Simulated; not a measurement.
# Ru: a listed cell, distorted in several ways

A set of self-consistent runs on Ru under moves of single atoms, random distortions, further strains and shifts, swapped elements, distortions that keep the symmetry, to map its energy surface near the listed cell.

Computed with an electronic-structure code (DFT PBE, scalar-relativistic, plane waves, PAW, unless a step's input says otherwise).

1 further run of the same task is left out (set aside as unsound or not needed).

## Step 1: Starting point

The structure is hexagonal, space group P6_3/mmc (No. 194). Conventional cell: a = 2.706 Å, b = 2.706 Å, c = 4.282 Å, α = 90.00°, β = 90.00°, γ = 120.00°. Ru (site symmetry -6m2) is surrounded by 12 Ru at 2.65 to 2.71 Å.

Structure file:

```cif
data_structure
_symmetry_space_group_name_H-M 'P 1'
_symmetry_Int_Tables_number 1
_cell_length_a 2.7058
_cell_length_b 2.7058
_cell_length_c 4.2819
_cell_angle_alpha 90.000
_cell_angle_beta 90.000
_cell_angle_gamma 120.000
_cell_volume 27.15
loop_
_atom_site_label
_atom_site_type_symbol
_atom_site_fract_x
_atom_site_fract_y
_atom_site_fract_z
_atom_site_occupancy
Ru1 Ru 0.33333 0.66667 0.25000 1
Ru2 Ru 0.66667 0.33333 0.75000 1
```

The structure comes from the Crystallography Open Database.

## Step 2: A change within a subgroup

The change: strain xx, yy, zz, yz, xz, xy = -1.6, +1.0, +1.8, -0.6, +0.3, -0.2 %; atoms moved by 0.10 Å root mean square, at most 0.10 Å.

Contents of input.yaml:

```yaml
crystal:
  lattice:
    - [2.661803037, -0.0057633526, 0.0091456017]
    - [-1.3358927283, 2.3689494254, -0.0189137416]
    - [0.014472822, -0.026205228, 4.357903725]
  atoms:
    - { symbol: Ru, position: [0.3161259863, 0.6316902163, 0.2633795745] }
    - { symbol: Ru, position: [0.6838740137, 0.3683097837, 0.7366204255] }
basis:
  ecutwfc: 420
kpoints:
  mp_grid: { grid: [16, 16, 8] }
hamiltonian:
  xc: pbe
scf:
  occupations: { method: gaussian, width: 0.1 }
output:
  forces: true
  stress: true
  eigenvalues: true
```

Started as:

```
dft run input.yaml --threads 1 --pin off --max-ram 1331MiB --backend cpu --events-out ev --progress --plain --runs-dir out
```

The log of the run, shortened:

```text
Warning: RAYON_NUM_THREADS=1 ignored (pool sized by the plan → 1); use --threads N
[...]
Pseudopotentials: kind: paw
Pseudopotential: Ru, paw, valence charge 16, recommended cutoff 420 eV (normal), Ru.paw
Functional definition: PBE
[...]
Crystal: 2 atoms, lattice volume = 27.445 Å³
Basis set: ecut = 420 eV, 553 PW (Γ), exchange–correlation on 36×40×60 points (8 copies of the dense FFT grid, shifted against one another)
Bands: 20, of which v1, the nominal top of the filled ones, is band 16 counted from 1 (15 counted from 0)
Symmetry: 2 space group operations
Space group: P-1 (ITA 2), of the structure as read, at distance tolerance 3.0e-5 Å
k-points: 1028 of 2048
[...]
SCF iter   1: F=—  HF=-11757.181526 eV  |F-HF|=—  |Δ(HF+E_count)|=         —  Δρ=6.92e-3  dr2=2.73e-3  ethr=1.77e-3  ⟨swp⟩=5.0  Hψ=79230  notcnv=0
[...]
SCF iter   6: F=-11757.184656 eV  HF=-11757.184656 eV  |F-HF|=1.64e-8  |Δ(HF+E_count)|=   5.31e-7  Δρ=1.02e-5  dr2=2.70e-8  ethr=3.13e-10  ⟨swp⟩=5.3  Hψ=84707  notcnv=0
[...]
SCF converged after 6 iterations
Free energy (F): -11757.184656 eV
[...]
E sigma→0 (E₀):  -11757.180368 eV
Entropy (-TS):   -0.008577 eV (-4.289 meV/atom)
Fermi energy:    23.251762 eV
[...]
--- Forces (eV/Å), atoms counted from 1 ---
  atom   1  Ru     0.03769671     1.13982801    -1.19342770
  atom   2  Ru    -0.03769671    -1.13982801     1.19342770
[...]
--- Stress (GPa, compression-positive) ---
       14.875281       0.965215      -1.550380
        0.965215      -1.338333      -1.387054
       -1.550380      -1.387052       0.843666
  P = ⅓ Tr σ = 4.7935 GPa (47.935 kbar)
--- Band table (eV; the first three rows and the last of 1028) ---
  k-point 0: bands = ["-49.8964", "-49.6915", "-20.3812", "-19.4609", "-19.3964", "-19.3092", "-19.2482", "-19.2326", "15.3118", "17.0694", "20.3472", "20.5378", "20.7949", "21.0888", "21.3130", "21.9717", "22.5377", "23.8011", "24.3555", "24.9799"]
[...]
```

Wall time 53 s (1 thread of an x86-64 CPU, shared host); peak memory 0.7 GiB.

## Step 3: A single atom displaced

Against the listed cell: atom 1 (Ru) moved by 0.37 Å.

Contents of input.yaml:

```yaml
crystal:
  lattice:
    - [2.7057993342, 0.0, 0.0]
    - [-1.3528996671, 2.343290961, 0.0]
    - [0.0, 0.0, 4.2819]
  atoms:
    - { symbol: Ru, position: [0.3402049538, 0.5638454618, 0.193901072] }
    - { symbol: Ru, position: [0.6666666667, 0.3333333333, 0.75] }
basis:
  ecutwfc: 420
kpoints:
  mp_grid: { grid: [15, 15, 8] }
hamiltonian:
  xc: pbe
scf:
  occupations: { method: gaussian, width: 0.1 }
output:
  forces: true
  stress: true
  eigenvalues: true
  populations: true
```

Started as:

```
dft run input.yaml --threads 1 --pin off --max-ram 1331MiB --backend cpu --events-out ev --progress --plain --runs-dir out
```

The log of the run, shortened:

```text
Warning: RAYON_NUM_THREADS=1 ignored (pool sized by the plan → 1); use --threads N
[...]
[... 3 set-up lines as earlier in the session ...]
[...]
Crystal: 2 atoms, lattice volume = 27.149 Å³
Basis set: ecut = 420 eV, 537 PW (Γ), exchange–correlation on 40×40×60 points (8 copies of the dense FFT grid, shifted against one another)
Bands: 20, of which v1, the nominal top of the filled ones, is band 16 counted from 1 (15 counted from 0)
[... 2 set-up lines as earlier in the session ...]
k-points: 901 of 1800
[...]
SCF iter   1: F=—  HF=-11756.675079 eV  |F-HF|=—  |Δ(HF+E_count)|=         —  Δρ=8.39e-3  dr2=4.46e-3  ethr=1.77e-3  ⟨swp⟩=5.0  Hψ=70306  notcnv=0
[...]
SCF iter   7: F=-11756.677106 eV  HF=-11756.677106 eV  |F-HF|=2.82e-9  |Δ(HF+E_count)|=   4.66e-8  Δρ=4.78e-6  dr2=4.65e-9  ethr=3.13e-10  ⟨swp⟩=4.6  Hψ=60776  notcnv=0
[...]
SCF converged after 7 iterations
Free energy (F): -11756.677106 eV
[...]
E sigma→0 (E₀):  -11756.671547 eV
Entropy (-TS):   -0.011118 eV (-5.559 meV/atom)
Fermi energy:    23.650803 eV
[...]
--- Forces (eV/Å), atoms counted from 1 ---
  atom   1  Ru    -1.11701331     1.79648837     3.73102541
  atom   2  Ru     1.11701331    -1.79648837    -3.73102541
[...]
--- Stress (GPa, compression-positive) ---
       19.524428      -4.727963      -8.475136
       -4.727963       5.892383       9.032493
       -8.475136       9.032493      33.110229
  P = ⅓ Tr σ = 19.5090 GPa (195.090 kbar)
--- Band table (eV; the first three rows and the last of 901) ---
  k-point 0: bands = ["-49.6498", "-49.3284", "-20.3107", "-19.2767", "-19.0511", "-19.0095", "-18.9205", "-18.8042", "15.6085", "17.1179", "20.2000", "20.6190", "20.8969", "20.9507", "21.6968", "22.3141", "23.3662", "23.9062", "25.2486", "25.7190"]
[...]
--- Löwdin populations: 2 sites ---
  site symbol       q [e]
     0     Ru     15.9106
     1     Ru     15.9106
  spilling = 0.005585 (of n_electrons = 32.000000)
```

It took 66 s on 1 thread of an x86-64 CPU, shared host; peak memory 0.63 GiB.

Per atom:

| atom | Löwdin electrons |
| --- | --- |
| Ru1 | 15.91 |
| Ru2 | 15.91 |

The Löwdin counts miss 0.18 of the 32 electrons, which the atomic orbitals do not span, so they are no charges.

## Step 4: A random distortion, cell strained

The change: strain xx, yy, zz, yz, xz, xy = +3.7, +5.0, +5.5, +0.2, +0.1, -0.1 %; atoms moved by 0.10 Å root mean square, at most 0.10 Å.

Contents of input.yaml:

```yaml
crystal:
  lattice:
    - [2.8068879973, -0.0032199012, 0.0024352194]
    - [-1.4062325149, 2.4620888926, 0.0045937519]
    - [0.00385371, 0.010619112, 4.516162749]
  atoms:
    - { symbol: Ru, position: [0.2957032102, 0.6498142994, 0.2390562601] }
    - { symbol: Ru, position: [0.7042967898, 0.3501857006, 0.7609437399] }
basis:
  ecutwfc: 420
kpoints:
  mp_grid: { grid: [16, 16, 8] }
hamiltonian:
  xc: pbe
scf:
  occupations: { method: gaussian, width: 0.1 }
output:
  forces: true
  stress: true
  eigenvalues: true
```

Started as:

```
dft run input.yaml --threads 1 --pin off --max-ram 1331MiB --backend cpu --events-out ev --progress --plain --runs-dir out
```

The log of the run, shortened:

```text
Warning: RAYON_NUM_THREADS=1 ignored (pool sized by the plan → 1); use --threads N
[...]
[... 3 set-up lines as earlier in the session ...]
[...]
Crystal: 2 atoms, lattice volume = 31.190 Å³
Basis set: ecut = 420 eV, 609 PW (Γ), exchange–correlation on 40×40×64 points (8 copies of the dense FFT grid, shifted against one another)
Bands: 20, of which v1, the nominal top of the filled ones, is band 16 counted from 1 (15 counted from 0)
[... 1 set-up line as earlier in the session ...]
Space group: P-1 (ITA 2), of the structure as read, at distance tolerance 3.1e-5 Å
k-points: 1028 of 2048
[...]
SCF iter   1: F=—  HF=-11756.906651 eV  |F-HF|=—  |Δ(HF+E_count)|=         —  Δρ=6.12e-3  dr2=2.68e-3  ethr=1.77e-3  ⟨swp⟩=4.9  Hψ=78780  notcnv=0
[...]
SCF iter   6: F=-11756.909970 eV  HF=-11756.909970 eV  |F-HF|=1.45e-8  |Δ(HF+E_count)|=   9.33e-7  Δρ=1.46e-5  dr2=5.39e-8  ethr=3.13e-10  ⟨swp⟩=5.6  Hψ=87226  notcnv=0
[...]
SCF converged after 6 iterations
Free energy (F): -11756.909970 eV
[...]
E sigma→0 (E₀):  -11756.904729 eV
Entropy (-TS):   -0.010483 eV (-5.241 meV/atom)
Fermi energy:    19.817629 eV
[...]
--- Forces (eV/Å), atoms counted from 1 ---
  atom   1  Ru     0.69534205     0.33496567     0.40349038
  atom   2  Ru    -0.69534205    -0.33496567    -0.40349038
[...]
--- Stress (GPa, compression-positive) ---
      -23.449476       1.307772       1.448098
        1.307772     -27.507753       0.511013
        1.448100       0.511013     -28.675118
  P = ⅓ Tr σ = -26.5441 GPa (-265.441 kbar)
--- Band table (eV; the first three rows and the last of 1028) ---
  k-point 0: bands = ["-53.0963", "-52.9746", "-23.3985", "-22.8132", "-22.7343", "-22.6760", "-22.6612", "-22.6420", "12.6266", "14.5863", "17.5344", "17.6147", "17.7745", "17.9667", "18.2641", "18.6364", "19.1913", "20.2812", "20.9305", "21.1414"]
[...]
```

It took 60 s on 1 thread of an x86-64 CPU, shared host; peak memory 0.74 GiB.

## Step 5: A distortion that keeps the symmetry

Against the listed cell: strain xx, yy, zz, yz, xz, xy = -0.6, -0.6, -6.6, +0.0, +0.0, +0.0 %.

Contents of input.yaml:

```yaml
crystal:
  lattice:
    - [2.6899162921, 0.0, 0.0]
    - [-1.3449581461, 2.3295358431, 0.0]
    - [0.0, 0.0, 3.999851247]
  atoms:
    - { symbol: Ru, position: [0.3333333333, 0.6666666667, 0.25] }
    - { symbol: Ru, position: [0.6666666667, 0.3333333333, 0.75] }
basis:
  ecutwfc: 420
kpoints:
  mp_grid: { grid: [18, 18, 10] }
hamiltonian:
  xc: pbe
scf:
  occupations: { method: gaussian, width: 0.1 }
output:
  forces: true
  stress: true
  eigenvalues: true
```

Started as:

```
dft run input.yaml --threads 1 --pin off --max-ram 1331MiB --backend cpu --events-out ev --progress --plain --runs-dir out
```

The log of the run, shortened:

```text
Warning: RAYON_NUM_THREADS=1 ignored (pool sized by the plan → 1); use --threads N
[...]
[... 3 set-up lines as earlier in the session ...]
[...]
Crystal: 2 atoms, lattice volume = 25.064 Å³
Basis set: ecut = 420 eV, 487 PW (Γ), exchange–correlation on 36×36×54 points (8 copies of the dense FFT grid, shifted against one another)
Bands: 20, of which v1, the nominal top of the filled ones, is band 16 counted from 1 (15 counted from 0)
Symmetry: 24 space group operations
Space group: P63/mmc (ITA 194), of the structure as read, at distance tolerance 2.9e-5 Å
k-points: 222 of 3240
[...]
SCF iter   1: F=—  HF=-11756.993729 eV  |F-HF|=—  |Δ(HF+E_count)|=         —  Δρ=7.87e-3  dr2=3.95e-3  ethr=1.77e-3  ⟨swp⟩=5.0  Hψ=17381  notcnv=0
[...]
SCF iter   6: F=-11756.996107 eV  HF=-11756.996107 eV  |F-HF|=9.30e-10  |Δ(HF+E_count)|=   3.59e-9  Δρ=6.35e-6  dr2=1.52e-9  ethr=1.07e-10  ⟨swp⟩=2.7  Hψ=16746  notcnv=0
[...]
SCF converged after 6 iterations
Free energy (F): -11756.996107 eV
[...]
E sigma→0 (E₀):  -11756.992005 eV
Entropy (-TS):   -0.008204 eV (-4.102 meV/atom)
Fermi energy:    25.960941 eV
[...]
--- Forces (eV/Å), atoms counted from 1 ---
  atom   1  Ru    -0.00000000     0.00000000    -0.00000000
  atom   2  Ru     0.00000000     0.00000000     0.00000000
[...]
--- Stress (GPa, compression-positive) ---
       27.089035      -0.000000       0.000000
       -0.000000      27.089035       0.000000
        0.000000       0.000000      64.167048
  P = ⅓ Tr σ = 39.4484 GPa (394.484 kbar)
--- Band table (eV; the first three rows and the last of 222) ---
  k-point 0: bands = ["-47.4030", "-47.0474", "-18.1505", "-16.9316", "-16.9316", "-16.6351", "-16.6351", "-16.4842", "17.4871", "18.9477", "22.8996", "22.8996", "23.8300", "23.8300", "23.8497", "23.8497", "23.8516", "27.2463", "27.2463", "28.1543"]
[...]
```

Run time: 18 s. Hardware: 1 thread of an x86-64 CPU, shared host; peak memory 0.38 GiB.

(Continued in part 2 of 2.)
